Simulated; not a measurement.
# Ge2H3 (doublet): correlated methods under varied settings at a displaced geometry (v1)

Aim: run Ge2H3 (doublet) at one geometry under a spread of methods and options, and see what each costs and gives.

Method: the settings change from run to run; program: unnamed code, Gaussian basis.

15 further runs of the same task are left out: 6 that didn't finish, 9 set aside as unsound or not needed.

**1. The geometry**

The geometry is a PBE0/def2-TZVP stationary point (not a proven minimum) with its atoms shifted at random (size 0.040 Å). No spin-orbit coupling is included. The filled d shell of Ge may be among the frozen orbitals whatever the setting's name suggests; the logs give the count.

5 atoms, charge 0, spin multiplicity 2.

Atoms are counted from 1 here; the program's logs count them from 0.

Bond lengths: Ge1–Ge2 2.417 Å, Ge1–H3 1.550 Å, Ge1–H4 1.552 Å, Ge2–H5 1.611 Å. Angles: Ge2–Ge1–H3 127.8°, Ge2–Ge1–H4 122.3°, H3–Ge1–H4 109.9°, Ge1–Ge2–H5 89.4°.

**2. MRCISD+Q(relaxed)(11,8)/STO-3G**

Contents of in.yaml:

```yaml
crystal:
  periodic: [false, false, false]
  atoms:
    - {symbol: Ge, position_ang: [0.001132, 0.020955, 1.187741]}
    - {symbol: Ge, position_ang: [0.000299, -0.042711, -1.228013]}
    - {symbol: H, position_ang: [0.048263, 1.270237, 2.104542]}
    - {symbol: H, position_ang: [-0.054514, -1.267118, 2.051153]}
    - {symbol: H, position_ang: [-0.096898, 1.564826, -1.253412]}
basis:
  gaussian: {orbitals: STO-3G}
magnetization: {spin_polarized: false, initial_magnetization: 1}
correlation: {method: fic_mrcisd_q_relaxed, electrons: valence, active_space: {window: {electrons: 11, orbitals: 8}}}
```

Command:

```console
$ dft run in.yaml --threads 1 --pin off --events-out ev --progress --plain --max-ram 2393MiB
```

The log of the run:

```text
Functional definition: HF
  name "HF"
  cite "Fock, Z. Phys. 61, 126 (1930) doi:10.1007/BF01340294"
  parent pbe
  exchange = exact_x
  correlation = 0
393 factors; integrals over basis functions are off by at most 2.2e-5 eV
mean field evaluation 1: about -111706.1587 eV, gradient 7.7e0 eV
mean field evaluation 2: about -111706.1666 eV, gradient 7.7e0 eV
mean field evaluation 4: about -111706.8227 eV, gradient 1.3e0 eV
mean field evaluation 8: about -111706.8850 eV, gradient 2.0e-2 eV
mean field evaluation 16: about -111706.8839 eV, gradient 2.2e-1 eV
mean field -111706.88501774 eV, -4105.1523067556 hartree, gradient 7.9e-6 eV, S^2 0.750000; 1 other end points of the search recorded, 0 dependent functions left out
reference -111706.88501774 eV, -4105.1523067556 hartree; 34, 33 occupied and 5, 6 virtual orbitals, 393 factors
state -111707.93065987 eV, -4105.1907333951 hartree
contracted CI cycle   1: correlation 0.00000000 eV, 0.0000000000 hartree, residual 6.45e0 eV
contracted CI cycle   2: correlation -1.30963939 eV, -0.0481283598 hartree, residual 2.11e0 eV
contracted CI cycle   3: correlation -1.43957001 eV, -0.0529032220 hartree, residual 7.12e-1 eV
contracted CI cycle   4: correlation -1.45482006 eV, -0.0534636512 hartree, residual 3.15e-1 eV
contracted CI cycle   5: correlation -1.45816866 eV, -0.0535867100 hartree, residual 1.79e-1 eV
contracted CI cycle   6: correlation -1.45900291 eV, -0.0536173681 hartree, residual 9.20e-2 eV
contracted CI cycle   7: correlation -1.45922533 eV, -0.0536255418 hartree, residual 4.21e-2 eV
contracted CI cycle   8: correlation -1.45927816 eV, -0.0536274832 hartree, residual 2.11e-2 eV
contracted CI cycle   9: correlation -1.45929773 eV, -0.0536282026 hartree, residual 1.58e-2 eV
contracted CI cycle  10: correlation -1.45930904 eV, -0.0536286182 hartree, residual 1.23e-2 eV
contracted CI cycle  11: correlation -1.45931453 eV, -0.0536288199 hartree, residual 7.34e-3 eV
contracted CI cycle  12: correlation -1.45931587 eV, -0.0536288690 hartree, residual 3.35e-3 eV
contracted CI cycle  13: correlation -1.45931611 eV, -0.0536288779 hartree, residual 1.25e-3 eV
state -111707.93065987 eV, -4105.1907333951 hartree; corrected -111709.48585158 eV, -4105.2478856366 hartree
state -111707.74933728 eV, -4105.1840699129 hartree
contracted CI cycle   1: correlation 0.00000000 eV, 0.0000000000 hartree, residual 7.19e0 eV
contracted CI cycle   2: correlation -1.47849445 eV, -0.0543336688 hartree, residual 2.28e0 eV
contracted CI cycle   3: correlation -1.62423165 eV, -0.0596894121 hartree, residual 7.40e-1 eV
contracted CI cycle   4: correlation -1.63925220 eV, -0.0602414072 hartree, residual 2.43e-1 eV
contracted CI cycle   5: correlation -1.64095891 eV, -0.0603041278 hartree, residual 9.69e-2 eV
contracted CI cycle   6: correlation -1.64126411 eV, -0.0603153436 hartree, residual 4.83e-2 eV
contracted CI cycle   7: correlation -1.64135437 eV, -0.0603186606 hartree, residual 2.81e-2 eV
contracted CI cycle   8: correlation -1.64138868 eV, -0.0603199214 hartree, residual 1.74e-2 eV
contracted CI cycle   9: correlation -1.64140272 eV, -0.0603204375 hartree, residual 1.19e-2 eV
contracted CI cycle  10: correlation -1.64140922 eV, -0.0603206763 hartree, residual 7.50e-3 eV
contracted CI cycle  11: correlation -1.64141123 eV, -0.0603207500 hartree, residual 3.85e-3 eV
contracted CI cycle  12: correlation -1.64141172 eV, -0.0603207681 hartree, residual 1.93e-3 eV
state -111707.74933728 eV, -4105.1840699129 hartree; corrected -111709.48706286 eV, -4105.2479301503 hartree
state -111707.74933728 eV, -4105.1840699129 hartree; corrected -111709.48706286 eV, -4105.2479301503 hartree
state -111707.73253391 eV, -4105.1834524005 hartree
contracted CI cycle   1: correlation 0.00000000 eV, 0.0000000000 hartree, residual 7.50e0 eV
contracted CI cycle   2: correlation -1.54748359 eV, -0.0568689729 hartree, residual 2.23e0 eV
contracted CI cycle   3: correlation -1.66235544 eV, -0.0610904355 hartree, residual 6.18e-1 eV
contracted CI cycle   4: correlation -1.67040668 eV, -0.0613863133 hartree, residual 1.86e-1 eV
contracted CI cycle   5: correlation -1.67124796 eV, -0.0614172299 hartree, residual 7.34e-2 eV
contracted CI cycle   6: correlation -1.67139100 eV, -0.0614224863 hartree, residual 2.97e-2 eV
contracted CI cycle   7: correlation -1.67141239 eV, -0.0614232726 hartree, residual 1.40e-2 eV
contracted CI cycle   8: correlation -1.67141816 eV, -0.0614234846 hartree, residual 6.65e-3 eV
contracted CI cycle   9: correlation -1.67141938 eV, -0.0614235293 hartree, residual 3.03e-3 eV
contracted CI cycle  10: correlation -1.67141965 eV, -0.0614235391 hartree, residual 1.47e-3 eV
state -111707.73253391 eV, -4105.1834524005 hartree; corrected -111709.49315740 eV, -4105.2481541203 hartree
state -111707.73253391 eV, -4105.1834524005 hartree; corrected -111709.49315740 eV, -4105.2481541203 hartree
WARN: the results are in doubt because another end's mean lies 0.198 eV lower, and its corrected mean 0.007 eV higher
Total energy: -111709.49315740 eV, -4105.2481541203 hartree
In doubt: another end's mean lies 0.198 eV lower, and its corrected mean 0.007 eV higher
```

Run time: 16 s. Hardware: 1 thread of Arm Neoverse V2, shared host; peak memory 0.27 GiB.

From the report: 1,568 determinants; active occupations 2.00, 2.00, 2.00, 1.98, 1.95, 0.99, 0.05, 0.04. Mind the lines of doubt at the end of the log.

**3. CCSD on UHF/cc-pVDZ**

Edit in.yaml of step 2 so:

```diff
@@ -9,4 +9,5 @@
 basis:
-  gaussian: {orbitals: STO-3G}
-magnetization: {spin_polarized: false, initial_magnetization: 1}
-correlation: {method: fic_mrcisd_q_relaxed, electrons: valence, active_space: {window: {electrons: 11, orbitals: 8}}}
+  gaussian: {orbitals: cc-pVDZ}
+magnetization: {spin_polarized: true, initial_magnetization: 1}
+correlation: {method: ccsd, electrons: outside_noble_gas}
+output: {forces: true}
```

Same command.

The log of the run:

```text
Functional definition: HF
  name "HF"
  cite "Fock, Z. Phys. 61, 126 (1930) doi:10.1007/BF01340294"
  parent pbe
  exchange = exact_x
  correlation = 0
785 factors; integrals over basis functions are off by at most 1.2e-3 eV
mean field evaluation 1: about -112990.7896 eV, gradient 7.1e0 eV
mean field evaluation 2: about -112990.7935 eV, gradient 7.1e0 eV
mean field evaluation 4: about -112991.4552 eV, gradient 8.8e-1 eV
mean field evaluation 8: about -112991.4933 eV, gradient 6.0e-2 eV
mean field evaluation 16: about -112991.3691 eV, gradient 2.3e0 eV
mean field evaluation 32: about -112991.4939 eV, gradient 7.3e-4 eV
mean field evaluation 64: about -112990.0716 eV, gradient 4.9e-2 eV
mean field evaluation 96: about -112988.9183 eV, gradient 3.1e0 eV
mean field evaluation 128: about -112989.8682 eV, gradient 1.3e-3 eV
mean field evaluation 160: about -112988.5452 eV, gradient 4.0e0 eV
mean field -112991.49394285 eV, -4152.3608140144 hartree, gradient 2.2e-6 eV, S^2 0.771651; 7 other end points of the search recorded, 0 dependent functions left out
determinant -112991.49394285 eV, -4152.3608140144 hartree, with singles and doubles -112996.97432379 eV, -4152.5622142993 hartree
determinant -112990.07181578 eV, -4152.3085518086 hartree, with singles and doubles -112995.64249186 eV, -4152.5132703785 hartree
determinant -112989.86816872 eV, -4152.3010679172 hartree, with singles and doubles -112995.75877608 eV, -4152.5175437447 hartree
determinant -112989.03395369 eV, -4152.2704110800 hartree, with singles and doubles -112994.21995869 eV, -4152.4609932487 hartree
determinant -112988.45479133 eV, -4152.2491272562 hartree, with singles and doubles -112994.21888780 eV, -4152.4609538944 hartree
28 core orbitals not correlated: weight in the atoms' cores, before any rotation towards them, 0.999 or more for the frozen orbitals, at most 0.000 for the correlated occupied ones
reference -112991.49394285 eV, -4152.3608140144 hartree; 6, 5 occupied and 35, 36 virtual orbitals, 785 factors
second order -4.38970603 eV of doubles, -0.00000000 eV of singles
cycle   1  -5.48067673 eV  change   -3.0e-4 eV  update   1.6e-3
cycle   2  -5.48092929 eV  change   -2.5e-4 eV  update   1.3e-3
cycle   3  -5.48093208 eV  change   -2.8e-6 eV  update   7.6e-4
cycle   4  -5.48080163 eV  change    1.3e-4 eV  update   4.4e-4
cycle   5  -5.48126728 eV  change   -4.7e-4 eV  update   2.3e-4
cycle   6  -5.48141659 eV  change   -1.5e-4 eV  update   1.5e-4
cycle   7  -5.48124525 eV  change    1.7e-4 eV  update   8.6e-5
cycle   8  -5.48118133 eV  change    6.4e-5 eV  update   3.1e-5
cycle   9  -5.48118542 eV  change   -4.1e-6 eV  update   1.6e-5
cycle  10  -5.48119915 eV  change   -1.4e-5 eV  update   8.1e-6
cycle  11  -5.48120065 eV  change   -1.5e-6 eV  update   4.1e-6
cycle  12  -5.48119826 eV  change    2.4e-6 eV  update   1.5e-6
cycle  13  -5.48119780 eV  change    4.6e-7 eV  update   5.3e-7
cycle  14  -5.48119805 eV  change   -2.5e-7 eV  update   2.8e-7
cycle  15  -5.48119821 eV  change   -1.6e-7 eV  update   1.5e-7
the calculation of the forces begins
mean field evaluation 192: about -112991.4889 eV, gradient 3.2e-2 eV
Total energy: -112996.97514106 eV, -4152.5622443334 hartree
Atom 0 at     0.001132     0.020955     1.187741 Å, force    -0.040754     0.026189     0.064620 eV/Å
Atom 1 at     0.000299    -0.042711    -1.228013 Å, force    -0.031692     0.109349    -0.282697 eV/Å
Atom 2 at     0.048263     1.270237     2.104542 Å, force    -0.008640    -0.060577     0.107882 eV/Å
Atom 3 at    -0.054514    -1.267118     2.051153 Å, force     0.038459     0.073036     0.077068 eV/Å
Atom 4 at    -0.096898     1.564826    -1.253412 Å, force     0.042627    -0.147998     0.033127 eV/Å
Dipole moment:     0.003986    -0.007178     0.128916 e Å
```

It took 18 s on 1 thread of Arm Neoverse V2, shared host.

From the report: ⟨S²⟩ of the determinant 0.772 (pure doublet: 0.75); correlation -5.4812 eV; T1 0.021; largest double amplitude 0.06.

**4. BCCD(T) on ROHF/cc-pVDZ**

Edit in.yaml of step 3 so:

```diff
@@ -9,5 +9,5 @@
 basis:
-  gaussian: {orbitals: cc-pVDZ}
-magnetization: {spin_polarized: true, initial_magnetization: 1}
-correlation: {method: ccsd, electrons: outside_noble_gas}
-output: {forces: true}
+  gaussian: {orbitals: cc-pVDZ, point_charges: [{charge: 1.00, position_ang: [4.445, -0.270, 0.844]}]}
+magnetization: {spin_polarized: false, initial_magnetization: 1}
+correlation: {method: bccd_t, electrons: outside_noble_gas}
+accuracy: high
```

The command is unchanged.

The log of the run:

```text
Functional definition: HF
  name "HF"
  cite "Fock, Z. Phys. 61, 126 (1930) doi:10.1007/BF01340294"
  parent pbe
  exchange = exact_x
  correlation = 0
1484 factors; integrals over basis functions are off by at most 4.4e-9 eV
mean field evaluation 1: about -112990.7897 eV, gradient 9.2e0 eV
mean field evaluation 2: about -112990.7990 eV, gradient 9.2e0 eV
mean field evaluation 4: about -112991.4029 eV, gradient 9.8e-1 eV
mean field evaluation 8: about -112991.4186 eV, gradient 7.3e-3 eV
mean field evaluation 16: about -112990.7896 eV, gradient 9.2e0 eV
mean field evaluation 32: about -112990.0055 eV, gradient 8.1e-1 eV
mean field evaluation 64: about -112988.8019 eV, gradient 4.3e0 eV
mean field evaluation 96: about -112988.2579 eV, gradient 3.6e-1 eV
mean field -112991.41859103 eV, -4152.3580448860 hartree, gradient 2.5e-8 eV, S^2 0.750000; 4 other end points of the search recorded, 0 dependent functions left out
mean field evaluation 128: about -112991.4931 eV, gradient 3.8e-2 eV
determinant -112991.41859103 eV, -4152.3580448860 hartree, with singles and doubles -112996.96840483 eV, -4152.5619967812 hartree
determinant -112990.04056918 eV, -4152.3074035172 hartree, with singles and doubles -112995.99047985 eV, -4152.5260587012 hartree
determinant -112988.25474925 eV, -4152.2417758450 hartree, with singles and doubles -112994.07994588 eV, -4152.4558478727 hartree
28 core orbitals not correlated: weight in the atoms' cores, before any rotation towards them, 0.999 or more for the frozen orbitals, at most 0.000 for the correlated occupied ones
reference -112991.41859103 eV, -4152.3580448860 hartree; 6, 5 occupied and 35, 36 virtual orbitals, 1484 factors
second order -4.43571405 eV of doubles, -0.03790751 eV of singles
cycle   1  -5.54640531 eV  change    3.4e-3 eV  update   4.2e-3
cycle   2  -5.54555669 eV  change    8.5e-4 eV  update   1.6e-3
cycle   3  -5.54470847 eV  change    8.5e-4 eV  update   1.1e-3
cycle   4  -5.54463972 eV  change    6.9e-5 eV  update   7.1e-4
cycle   5  -5.54474839 eV  change   -1.1e-4 eV  update   4.4e-4
cycle   6  -5.54472212 eV  change    2.6e-5 eV  update   3.0e-4
cycle   7  -5.54474123 eV  change   -1.9e-5 eV  update   2.1e-4
cycle   8  -5.54473551 eV  change    5.7e-6 eV  update   1.3e-4
cycle   9  -5.54471791 eV  change    1.8e-5 eV  update   6.4e-5
cycle  10  -5.54472197 eV  change   -4.1e-6 eV  update   2.8e-5
cycle  11  -5.54472553 eV  change   -3.6e-6 eV  update   1.5e-5
cycle  12  -5.54472811 eV  change   -2.6e-6 eV  update   8.6e-6
cycle  13  -5.54472643 eV  change    1.7e-6 eV  update   4.3e-6
cycle  14  -5.54472590 eV  change    5.3e-7 eV  update   2.0e-6
cycle  15  -5.54472601 eV  change   -1.1e-7 eV  update   1.0e-6
cycle  16  -5.54472621 eV  change   -2.0e-7 eV  update   5.7e-7
cycle  17  -5.54472622 eV  change   -4.6e-9 eV  update   3.0e-7
cycle  18  -5.54472624 eV  change   -2.4e-8 eV  update   1.8e-7
cycle  19  -5.54472626 eV  change   -2.1e-8 eV  update   1.3e-7
cycle  20  -5.54472624 eV  change    2.5e-8 eV  update   9.7e-8
cycle  21  -5.54472626 eV  change   -1.9e-8 eV  update   7.4e-8
cycle  22  -5.54472627 eV  change   -1.1e-8 eV  update   5.2e-8
cycle  23  -5.54472627 eV  change  -5.7e-10 eV  update   3.8e-8
cycle  24  -5.54472627 eV  change   -1.8e-9 eV  update   2.8e-8
cycle  25  -5.54472626 eV  change    1.3e-8 eV  update   8.5e-8
cycle  26  -5.54472626 eV  change   -5.6e-9 eV  update   3.3e-8
cycle  27  -5.54472626 eV  change   4.6e-10 eV  update   1.5e-8
cycle  28  -5.54472626 eV  change   9.2e-10 eV  update   8.9e-9
cycle  29  -5.54472626 eV  change  -8.1e-11 eV  update   5.0e-9
cycle  30  -5.54472626 eV  change  -2.4e-10 eV  update   2.6e-9
cycle  31  -5.54472626 eV  change  -9.8e-11 eV  update   1.2e-9
perturbative correction -0.17620625 eV, -0.0064754603 hartree
Total energy: -112997.13952354 eV, -4152.5682852780 hartree
```

It took 17 s on 1 thread of Arm Neoverse V2, shared host; peak memory 0.3 GiB.

From the report: correlation -5.7209 eV; largest double amplitude 0.06.

**5. The runs in one table**

Where basis and cores are those of an earlier UCCSDT(Q)/cc-pVDZ run (-112997.1906 eV), and the state is the same kind, the miss against it is given. † marks a result that the program doubts.

| level | correlated | functions | energy (eV) | from UCCSDT(Q) (meV) | time |
| --- | --- | --- | --- | --- | --- |
| MRCISD+Q(relaxed)(11,8)/STO-3G † | valence | 39 | -111709.4932 |  | 16 s |
| CCSD on UHF/cc-pVDZ | outside noble gas | 69 | -112996.9751 | 215.4 | 18 s |
| BCCD(T) on ROHF/cc-pVDZ (beside a point charge) | outside noble gas | 69 | -112997.1395 |  | 17 s |

**6. Summary of results**

| quantity | value |
| --- | --- |
| runs | 3 |
| quickest | MRCISD+Q(relaxed)(11,8)/STO-3G †, 16 s |
| slowest | CCSD on UHF/cc-pVDZ, 18 s |

**Reading.** Total energies in different bases, with other cores or another treatment of relativity can't be set against each other. The times lie within a factor of two.
